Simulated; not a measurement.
# GeH (doublet): PBE, r2SCAN, PBE0 over a scan of the distance Ge1–H2, cc-pVQZ, part 2 of 3

Gaussian basis; cc-pVQZ, all electrons in the functionals. The steps go on from the part before.

## (18) r2SCAN, 2.265 Å

The input, in.yaml:

```yaml
crystal:
  periodic: [false, false, false]
  atoms:
    - {symbol: Ge, position_ang: [0.000000, 0.000000, 0.000000]}
    - {symbol: H, position_ang: [0.000000, 0.000000, 2.265000]}
basis:
  gaussian: {orbitals: cc-pVQZ}
magnetization: {spin_polarized: true, initial_magnetization: 1}
hamiltonian: {xc: {name: r2SCAN}}
```

The run is started by

```
$ dft run in.yaml --threads 2 --pin off --events-out ev --progress --plain --max-ram 24576MiB --backend cuda --devices 0, --max-vram 18GiB
```

What it wrote, cut to the lines that bear on the results:

```text
Functional definition: r2SCAN
  name "r2SCAN"
  cite "Furness, Kaplan, Ning, Perdew & Sun, J. Phys. Chem. Lett. 11, 8208 (2020) doi:10.1021/acs.jpclett.0c02405"
  cite "Furness, Kaplan, Ning, Perdew & Sun, J. Phys. Chem. Lett. 11, 9248 (2020) doi:10.1021/acs.jpclett.0c03077"
  parent r2scan
[...]
464 factors; their error is unknown
[...]
mean field -56531.82471087 eV, -2077.5062394773 hartree, gradient 3.1e-5 eV, S^2 0.768076; 9 other end points of the search recorded, 0 dependent functions left out
reference -56531.82472587 eV, -2077.5062400287 hartree; 17, 16 occupied and 81, 82 virtual orbitals, 464 factors
Total energy: -56531.82472587 eV, -2077.5062400287 hartree
```

Wall time 4.4 s (1 × H100 (card shared with other runs) with 2 threads of AMD EPYC 7R13, shared host); peak host memory 0.78 GiB.

From the report: ⟨S²⟩ of the determinant 0.768 (pure doublet: 0.75).

From 1.601 Å: +124.6 kJ/mol.

## (19) r2SCAN, 2.550 Å

in.yaml: that of step 18 with these lines changed.

```diff
@@ -4,3 +4,3 @@
     - {symbol: Ge, position_ang: [0.000000, 0.000000, 0.000000]}
-    - {symbol: H, position_ang: [0.000000, 0.000000, 2.265000]}
+    - {symbol: H, position_ang: [0.000000, 0.000000, 2.550000]}
 basis:
```

Same command.

What it wrote, cut to the lines that bear on the results:

```text
Functional definition: r2SCAN
  name "r2SCAN"
  cite "Furness, Kaplan, Ning, Perdew & Sun, J. Phys. Chem. Lett. 11, 8208 (2020) doi:10.1021/acs.jpclett.0c02405"
  cite "Furness, Kaplan, Ning, Perdew & Sun, J. Phys. Chem. Lett. 11, 9248 (2020) doi:10.1021/acs.jpclett.0c03077"
  parent r2scan
[...]
464 factors; their error is unknown
[...]
mean field -56531.19392895 eV, -2077.4830586694 hartree, gradient 1.2e-5 eV, S^2 1.001283; 8 other end points of the search recorded, 0 dependent functions left out
reference -56531.19394434 eV, -2077.4830592351 hartree; 17, 16 occupied and 81, 82 virtual orbitals, 464 factors
Total energy: -56531.19394434 eV, -2077.4830592351 hartree
```

It took 2.2 s on 1 × H100 (card shared with other runs) with 2 threads of AMD EPYC 7R13, shared host; peak host memory 0.78 GiB.

From the report: ⟨S²⟩ of the determinant 1.001 (pure doublet: 0.75).

From 1.601 Å: +185.4 kJ/mol.

## (20) r2SCAN, 2.918 Å

in.yaml: that of step 19 with these lines changed.

```diff
@@ -4,3 +4,3 @@
     - {symbol: Ge, position_ang: [0.000000, 0.000000, 0.000000]}
-    - {symbol: H, position_ang: [0.000000, 0.000000, 2.550000]}
+    - {symbol: H, position_ang: [0.000000, 0.000000, 2.918000]}
 basis:
```

The command is unchanged.

What it wrote, cut to the lines that bear on the results:

```text
Functional definition: r2SCAN
  name "r2SCAN"
  cite "Furness, Kaplan, Ning, Perdew & Sun, J. Phys. Chem. Lett. 11, 8208 (2020) doi:10.1021/acs.jpclett.0c02405"
  cite "Furness, Kaplan, Ning, Perdew & Sun, J. Phys. Chem. Lett. 11, 9248 (2020) doi:10.1021/acs.jpclett.0c03077"
  parent r2scan
[...]
464 factors; their error is unknown
[...]
mean field -56530.71919469 eV, -2077.4656125070 hartree, gradient 1.5e-5 eV, S^2 1.370454; 12 other end points of the search recorded, 0 dependent functions left out
reference -56530.71921049 eV, -2077.4656130878 hartree; 17, 16 occupied and 81, 82 virtual orbitals, 464 factors
Total energy: -56530.71921049 eV, -2077.4656130878 hartree
```

It took 10 s on 1 × H100 (card shared with other runs) with 2 threads of AMD EPYC 7R13, shared host; peak host memory 0.78 GiB.

From the report: ⟨S²⟩ of the determinant 1.370 (pure doublet: 0.75). The determinant of r2SCAN (⟨S²⟩ 1.37) is far from a pure spin state, so its energy mixes those of several spin states; that is harmless only where they are near-degenerate.

From 1.601 Å: +231.2 kJ/mol.

## (21) r2SCAN, 3.483 Å

in.yaml: that of step 20 with these lines changed.

```diff
@@ -4,3 +4,3 @@
     - {symbol: Ge, position_ang: [0.000000, 0.000000, 0.000000]}
-    - {symbol: H, position_ang: [0.000000, 0.000000, 2.918000]}
+    - {symbol: H, position_ang: [0.000000, 0.000000, 3.483000]}
 basis:
```

Launched as before.

What it wrote, cut to the lines that bear on the results:

```text
Functional definition: r2SCAN
  name "r2SCAN"
  cite "Furness, Kaplan, Ning, Perdew & Sun, J. Phys. Chem. Lett. 11, 8208 (2020) doi:10.1021/acs.jpclett.0c02405"
  cite "Furness, Kaplan, Ning, Perdew & Sun, J. Phys. Chem. Lett. 11, 9248 (2020) doi:10.1021/acs.jpclett.0c03077"
  parent r2scan
[...]
464 factors; their error is unknown
[...]
mean field -56530.37659602 eV, -2077.4530222383 hartree, gradient 7.4e-6 eV, S^2 1.598909; 15 other end points of the search recorded, 0 dependent functions left out
reference -56530.37661247 eV, -2077.4530228428 hartree; 17, 16 occupied and 81, 82 virtual orbitals, 464 factors
Total energy: -56530.37661247 eV, -2077.4530228428 hartree
```

Run time: 8.5 s. Hardware: 1 × H100 (card shared with other runs) with 2 threads of AMD EPYC 7R13, shared host; peak host memory 0.78 GiB.

From the report: ⟨S²⟩ of the determinant 1.599 (pure doublet: 0.75). The determinant of r2SCAN (⟨S²⟩ 1.60) is far from a pure spin state, so its energy mixes those of several spin states; that is harmless only where they are near-degenerate.

From 1.601 Å: +264.3 kJ/mol.

## (22) r2SCAN, 4.372 Å

The input, in.yaml:

```yaml
crystal:
  periodic: [false, false, false]
  atoms:
    - {symbol: Ge, position_ang: [0.000000, 0.000000, 0.000000]}
    - {symbol: H, position_ang: [0.000000, 0.000000, 4.372000]}
basis:
  gaussian: {orbitals: cc-pVQZ}
magnetization: {spin_polarized: true, initial_magnetization: 1}
hamiltonian: {xc: {name: r2SCAN}}
output: {forces: true}
```

Launched as before.

What it wrote, cut to the lines that bear on the results:

```text
Functional definition: r2SCAN
  name "r2SCAN"
  cite "Furness, Kaplan, Ning, Perdew & Sun, J. Phys. Chem. Lett. 11, 8208 (2020) doi:10.1021/acs.jpclett.0c02405"
  cite "Furness, Kaplan, Ning, Perdew & Sun, J. Phys. Chem. Lett. 11, 9248 (2020) doi:10.1021/acs.jpclett.0c03077"
  parent r2scan
[...]
464 factors; their error is unknown
[...]
mean field -56530.20403055 eV, -2077.4466805741 hartree, gradient 4.0e-9 eV, S^2 1.726395; 13 other end points of the search recorded, 0 dependent functions left out
[...]
reference -56530.20404827 eV, -2077.4466812256 hartree; 17, 16 occupied and 81, 82 virtual orbitals, 464 factors
Total energy: -56530.20404827 eV, -2077.4466812256 hartree
Atom 0 at     0.000000     0.000000     0.000000 Å, force     0.000000    -0.000000     0.077432 eV/Å
Atom 1 at     0.000000     0.000000     4.372000 Å, force    -0.000000     0.000000    -0.077432 eV/Å
Dipole moment:     0.000000    -0.000000    -0.097310 e Å
```

Wall time 14 s (1 × H100 (card shared with other runs) with 2 threads of AMD EPYC 7R13, shared host); peak host memory 0.78 GiB.

From the report: ⟨S²⟩ of the determinant 1.726 (pure doublet: 0.75). The determinant of r2SCAN (⟨S²⟩ 1.73) is far from a pure spin state, so its energy mixes those of several spin states; that is harmless only where they are near-degenerate.

From 1.601 Å: +281.0 kJ/mol.

## (23) r2SCAN, 5.486 Å

in.yaml: that of step 22 with these lines changed.

```diff
@@ -4,3 +4,3 @@
     - {symbol: Ge, position_ang: [0.000000, 0.000000, 0.000000]}
-    - {symbol: H, position_ang: [0.000000, 0.000000, 4.372000]}
+    - {symbol: H, position_ang: [0.000000, 0.000000, 5.486000]}
 basis:
```

Launched as before.

What it wrote, cut to the lines that bear on the results:

```text
Functional definition: r2SCAN
  name "r2SCAN"
  cite "Furness, Kaplan, Ning, Perdew & Sun, J. Phys. Chem. Lett. 11, 8208 (2020) doi:10.1021/acs.jpclett.0c02405"
  cite "Furness, Kaplan, Ning, Perdew & Sun, J. Phys. Chem. Lett. 11, 9248 (2020) doi:10.1021/acs.jpclett.0c03077"
  parent r2scan
[...]
464 factors; their error is unknown
[...]
mean field -56530.17228515 eV, -2077.4455139522 hartree, gradient 6.3e-10 eV, S^2 1.754109; 10 other end points of the search recorded, 0 dependent functions left out
[...]
reference -56530.17230572 eV, -2077.4455147083 hartree; 17, 16 occupied and 81, 82 virtual orbitals, 464 factors
Total energy: -56530.17230572 eV, -2077.4455147083 hartree
Atom 0 at     0.000000     0.000000     0.000000 Å, force     0.000000     0.000000     0.006976 eV/Å
Atom 1 at     0.000000     0.000000     5.486000 Å, force    -0.000000     0.000000    -0.006976 eV/Å
Dipole moment:     0.000000    -0.000000    -0.006713 e Å
```

Run time: 11 s. Hardware: 1 × H100 (card shared with other runs) with 2 threads of AMD EPYC 7R13, shared host; peak host memory 0.78 GiB.

From the report: ⟨S²⟩ of the determinant 1.754 (pure doublet: 0.75). The determinant of r2SCAN (⟨S²⟩ 1.75) is far from a pure spin state, so its energy mixes those of several spin states; that is harmless only where they are near-degenerate.

From 1.601 Å: +284.0 kJ/mol.

## (24) PBE0, 1.312 Å

The input, in.yaml:

```yaml
crystal:
  periodic: [false, false, false]
  atoms:
    - {symbol: Ge, position_ang: [0.000000, 0.000000, 0.000000]}
    - {symbol: H, position_ang: [0.000000, 0.000000, 1.312000]}
basis:
  gaussian: {orbitals: cc-pVQZ}
magnetization: {spin_polarized: true, initial_magnetization: 1}
hamiltonian: {xc: {name: PBE0}}
output: {forces: true, orbitals: {seedname: orbitals}}
```

The command is unchanged.

What it wrote, cut to the lines that bear on the results:

```text
Functional definition: PBE0
  name "PBE0"
  cite "Adamo & Barone, J. Chem. Phys. 110, 6158 (1999) doi:10.1063/1.478522"
  cite "Perdew, Burke & Ernzerhof, Phys. Rev. Lett. 77, 3865 (1996) doi:10.1103/PhysRevLett.77.3865"
  parent pbe
[...]
542 factors; their error is unknown
[...]
mean field -56525.47732488 eV, -2077.2729773447 hartree, gradient 3.5e-5 eV, S^2 0.754434; 1 other end points of the search recorded, 0 dependent functions left out
[...]
reference -56525.47735094 eV, -2077.2729783023 hartree; 17, 16 occupied and 81, 82 virtual orbitals, 542 factors
Total energy: -56525.47735094 eV, -2077.2729783023 hartree
Atom 0 at     0.000000     0.000000     0.000000 Å, force     0.000000     0.000000    -7.338077 eV/Å
Atom 1 at     0.000000     0.000000     1.312000 Å, force    -0.000000    -0.000000     7.338077 eV/Å
Dipole moment:     0.000000    -0.000000     0.143905 e Å
```

Run time: 8.5 s. Hardware: 1 × H100 (card shared with other runs) with 2 threads of AMD EPYC 7R13, shared host; peak host memory 0.79 GiB.

From the report: ⟨S²⟩ of the determinant 0.754 (pure doublet: 0.75).

## (25) PBE0, 1.434 Å

The input, in.yaml:

```yaml
crystal:
  periodic: [false, false, false]
  atoms:
    - {symbol: Ge, position_ang: [0.000000, 0.000000, 0.000000]}
    - {symbol: H, position_ang: [0.000000, 0.000000, 1.434000]}
basis:
  gaussian: {orbitals: cc-pVQZ}
magnetization: {spin_polarized: true, initial_magnetization: 1}
hamiltonian: {xc: {name: PBE0}}
output: {orbitals: {seedname: orbitals}}
```

Same command.

What it wrote, cut to the lines that bear on the results:

```text
Functional definition: PBE0
  name "PBE0"
  cite "Adamo & Barone, J. Chem. Phys. 110, 6158 (1999) doi:10.1063/1.478522"
  cite "Perdew, Burke & Ernzerhof, Phys. Rev. Lett. 77, 3865 (1996) doi:10.1103/PhysRevLett.77.3865"
  parent pbe
[...]
542 factors; their error is unknown
[...]
mean field -56526.09526841 eV, -2077.2956863506 hartree, gradient 6.5e-5 eV, S^2 0.754421; 1 other end points of the search recorded, 0 dependent functions left out
reference -56526.09529438 eV, -2077.2956873050 hartree; 17, 16 occupied and 81, 82 virtual orbitals, 542 factors
Total energy: -56526.09529438 eV, -2077.2956873050 hartree
```

It took 3.6 s on 1 × H100 (card shared with other runs) with 2 threads of AMD EPYC 7R13, shared host; peak host memory 0.78 GiB.

From the report: ⟨S²⟩ of the determinant 0.754 (pure doublet: 0.75).

## (26) PBE0, 1.601 Å

The input, in.yaml:

```yaml
crystal:
  periodic: [false, false, false]
  atoms:
    - {symbol: Ge, position_ang: [0.000000, 0.000000, 0.000000]}
    - {symbol: H, position_ang: [0.000000, 0.000000, 1.601240]}
basis:
  gaussian: {orbitals: cc-pVQZ}
magnetization: {spin_polarized: true, initial_magnetization: 1}
hamiltonian: {xc: {name: PBE0}}
output: {forces: true, orbitals: {seedname: orbitals}}
```

Launched as before.

What it wrote, cut to the lines that bear on the results:

```text
Functional definition: PBE0
  name "PBE0"
  cite "Adamo & Barone, J. Chem. Phys. 110, 6158 (1999) doi:10.1063/1.478522"
  cite "Perdew, Burke & Ernzerhof, Phys. Rev. Lett. 77, 3865 (1996) doi:10.1103/PhysRevLett.77.3865"
  parent pbe
[...]
542 factors; their error is unknown
[...]
mean field -56526.32393388 eV, -2077.3040896516 hartree, gradient 6.4e-5 eV, S^2 0.754450; 1 other end points of the search recorded, 0 dependent functions left out
[...]
reference -56526.32395955 eV, -2077.3040905950 hartree; 17, 16 occupied and 81, 82 virtual orbitals, 542 factors
Total energy: -56526.32395955 eV, -2077.3040905950 hartree
Atom 0 at     0.000000     0.000000     0.000000 Å, force     0.000000    -0.000000     0.037032 eV/Å
Atom 1 at     0.000000     0.000000     1.601240 Å, force     0.000000     0.000000    -0.037032 eV/Å
Dipole moment:     0.000000    -0.000000    -0.021945 e Å
```

Wall time 4.8 s (1 × H100 (card shared with other runs) with 2 threads of AMD EPYC 7R13, shared host); peak host memory 0.79 GiB.

From the report: ⟨S²⟩ of the determinant 0.754 (pure doublet: 0.75).

## (27) PBE0, 1.784 Å

The input, in.yaml:

```yaml
crystal:
  periodic: [false, false, false]
  atoms:
    - {symbol: Ge, position_ang: [0.000000, 0.000000, 0.000000]}
    - {symbol: H, position_ang: [0.000000, 0.000000, 1.784000]}
basis:
  gaussian: {orbitals: cc-pVQZ}
magnetization: {spin_polarized: true, initial_magnetization: 1}
hamiltonian: {xc: {name: PBE0}}
output: {orbitals: {seedname: orbitals}}
```

The command is unchanged.

What it wrote, cut to the lines that bear on the results:

```text
Functional definition: PBE0
  name "PBE0"
  cite "Adamo & Barone, J. Chem. Phys. 110, 6158 (1999) doi:10.1063/1.478522"
  cite "Perdew, Burke & Ernzerhof, Phys. Rev. Lett. 77, 3865 (1996) doi:10.1103/PhysRevLett.77.3865"
  parent pbe
[...]
542 factors; their error is unknown
[...]
mean field -56526.14780738 eV, -2077.2976171223 hartree, gradient 5.3e-5 eV, S^2 0.754678; 1 other end points of the search recorded, 0 dependent functions left out
reference -56526.14783297 eV, -2077.2976180627 hartree; 17, 16 occupied and 81, 82 virtual orbitals, 542 factors
Total energy: -56526.14783297 eV, -2077.2976180627 hartree
```

Run time: 2.1 s. Hardware: 1 × H100 (card shared with other runs) with 2 threads of AMD EPYC 7R13, shared host; peak host memory 0.79 GiB.

From the report: ⟨S²⟩ of the determinant 0.755 (pure doublet: 0.75).

From 1.601 Å: +17.0 kJ/mol.

## (28) PBE0, 1.946 Å

in.yaml: that of step 27 with these lines changed.

```diff
@@ -4,3 +4,3 @@
     - {symbol: Ge, position_ang: [0.000000, 0.000000, 0.000000]}
-    - {symbol: H, position_ang: [0.000000, 0.000000, 1.784000]}
+    - {symbol: H, position_ang: [0.000000, 0.000000, 1.946000]}
 basis:
```

Same command.

What it wrote, cut to the lines that bear on the results:

```text
Functional definition: PBE0
  name "PBE0"
  cite "Adamo & Barone, J. Chem. Phys. 110, 6158 (1999) doi:10.1063/1.478522"
  cite "Perdew, Burke & Ernzerhof, Phys. Rev. Lett. 77, 3865 (1996) doi:10.1103/PhysRevLett.77.3865"
  parent pbe
[...]
542 factors; their error is unknown
[...]
mean field -56525.81983417 eV, -2077.2855643290 hartree, gradient 1.8e-5 eV, S^2 0.755371; 1 other end points of the search recorded, 0 dependent functions left out
reference -56525.81985992 eV, -2077.2855652751 hartree; 17, 16 occupied and 81, 82 virtual orbitals, 542 factors
Total energy: -56525.81985992 eV, -2077.2855652751 hartree
```

Run time: 3.7 s. Hardware: 1 × H100 (card shared with other runs) with 2 threads of AMD EPYC 7R13, shared host; peak host memory 0.78 GiB.

From the report: ⟨S²⟩ of the determinant 0.755 (pure doublet: 0.75).

From 1.601 Å: +48.6 kJ/mol.

## (29) PBE0, 2.265 Å

in.yaml: that of step 28 with these lines changed.

```diff
@@ -4,3 +4,3 @@
     - {symbol: Ge, position_ang: [0.000000, 0.000000, 0.000000]}
-    - {symbol: H, position_ang: [0.000000, 0.000000, 1.946000]}
+    - {symbol: H, position_ang: [0.000000, 0.000000, 2.265000]}
 basis:
```

Launched as before.

What it wrote, cut to the lines that bear on the results:

```text
Functional definition: PBE0
  name "PBE0"
  cite "Adamo & Barone, J. Chem. Phys. 110, 6158 (1999) doi:10.1063/1.478522"
  cite "Perdew, Burke & Ernzerhof, Phys. Rev. Lett. 77, 3865 (1996) doi:10.1103/PhysRevLett.77.3865"
  parent pbe
[...]
542 factors; their error is unknown
[...]
mean field -56525.02997463 eV, -2077.2565375264 hartree, gradient 2.6e-5 eV, S^2 0.765133; 3 other end points of the search recorded, 0 dependent functions left out
reference -56525.03000061 eV, -2077.2565384811 hartree; 17, 16 occupied and 81, 82 virtual orbitals, 542 factors
Total energy: -56525.03000061 eV, -2077.2565384811 hartree
```

Run time: 6 s. Hardware: 1 × H100 (card shared with other runs) with 2 threads of AMD EPYC 7R13, shared host; peak host memory 0.78 GiB.

From the report: ⟨S²⟩ of the determinant 0.765 (pure doublet: 0.75).

From 1.601 Å: +124.8 kJ/mol.

## (30) PBE0, 2.550 Å

in.yaml: that of step 29 with these lines changed.

```diff
@@ -4,3 +4,3 @@
     - {symbol: Ge, position_ang: [0.000000, 0.000000, 0.000000]}
-    - {symbol: H, position_ang: [0.000000, 0.000000, 2.265000]}
+    - {symbol: H, position_ang: [0.000000, 0.000000, 2.550000]}
 basis:
```

Same command.

What it wrote, cut to the lines that bear on the results:

```text
Functional definition: PBE0
  name "PBE0"
  cite "Adamo & Barone, J. Chem. Phys. 110, 6158 (1999) doi:10.1063/1.478522"
  cite "Perdew, Burke & Ernzerhof, Phys. Rev. Lett. 77, 3865 (1996) doi:10.1103/PhysRevLett.77.3865"
  parent pbe
[...]
542 factors; their error is unknown
[...]
mean field -56524.37052606 eV, -2077.2323032381 hartree, gradient 7.4e-6 eV, S^2 0.937076; 3 other end points of the search recorded, 0 dependent functions left out
reference -56524.37055321 eV, -2077.2323042359 hartree; 17, 16 occupied and 81, 82 virtual orbitals, 542 factors
Total energy: -56524.37055321 eV, -2077.2323042359 hartree
```

Wall time 2.6 s (1 × H100 (card shared with other runs) with 2 threads of AMD EPYC 7R13, shared host); peak host memory 0.79 GiB.

From the report: ⟨S²⟩ of the determinant 0.937 (pure doublet: 0.75).

From 1.601 Å: +188.5 kJ/mol.

## (31) PBE0, 2.918 Å

in.yaml: that of step 30 with these lines changed.

```diff
@@ -4,3 +4,3 @@
     - {symbol: Ge, position_ang: [0.000000, 0.000000, 0.000000]}
-    - {symbol: H, position_ang: [0.000000, 0.000000, 2.550000]}
+    - {symbol: H, position_ang: [0.000000, 0.000000, 2.918000]}
 basis:
```

Launched as before.

What it wrote, cut to the lines that bear on the results:

```text
Functional definition: PBE0
  name "PBE0"
  cite "Adamo & Barone, J. Chem. Phys. 110, 6158 (1999) doi:10.1063/1.478522"
  cite "Perdew, Burke & Ernzerhof, Phys. Rev. Lett. 77, 3865 (1996) doi:10.1103/PhysRevLett.77.3865"
  parent pbe
[...]
542 factors; their error is unknown
[...]
mean field -56523.85373151 eV, -2077.2133113888 hartree, gradient 1.0e-5 eV, S^2 1.368742; 8 other end points of the search recorded, 0 dependent functions left out
reference -56523.85376042 eV, -2077.2133124511 hartree; 17, 16 occupied and 81, 82 virtual orbitals, 542 factors
Total energy: -56523.85376042 eV, -2077.2133124511 hartree
```

It took 6 s on 1 × H100 (card shared with other runs) with 2 threads of AMD EPYC 7R13, shared host; peak host memory 0.79 GiB.

From the report: ⟨S²⟩ of the determinant 1.369 (pure doublet: 0.75). The determinant of PBE0 (⟨S²⟩ 1.37) is far from a pure spin state, so its energy mixes those of several spin states; that is harmless only where they are near-degenerate.

From 1.601 Å: +238.3 kJ/mol.

## (32) PBE0, 3.483 Å

in.yaml: that of step 31 with these lines changed.

```diff
@@ -4,3 +4,3 @@
     - {symbol: Ge, position_ang: [0.000000, 0.000000, 0.000000]}
-    - {symbol: H, position_ang: [0.000000, 0.000000, 2.918000]}
+    - {symbol: H, position_ang: [0.000000, 0.000000, 3.483000]}
 basis:
```

The command is unchanged.

What it wrote, cut to the lines that bear on the results:

```text
Functional definition: PBE0
  name "PBE0"
  cite "Adamo & Barone, J. Chem. Phys. 110, 6158 (1999) doi:10.1063/1.478522"
  cite "Perdew, Burke & Ernzerhof, Phys. Rev. Lett. 77, 3865 (1996) doi:10.1103/PhysRevLett.77.3865"
  parent pbe
[...]
542 factors; their error is unknown
[...]
mean field -56523.55235524 eV, -2077.2022360153 hartree, gradient 1.6e-6 eV, S^2 1.660470; 8 other end points of the search recorded, 0 dependent functions left out
reference -56523.55238496 eV, -2077.2022371074 hartree; 17, 16 occupied and 81, 82 virtual orbitals, 542 factors
Total energy: -56523.55238496 eV, -2077.2022371074 hartree
```

Run time: 8 s. Hardware: 1 × H100 (card shared with other runs) with 2 threads of AMD EPYC 7R13, shared host; peak host memory 0.79 GiB.

From the report: ⟨S²⟩ of the determinant 1.660 (pure doublet: 0.75). The determinant of PBE0 (⟨S²⟩ 1.66) is far from a pure spin state, so its energy mixes those of several spin states; that is harmless only where they are near-degenerate.

From 1.601 Å: +267.4 kJ/mol.

[end of part 2 of 3]
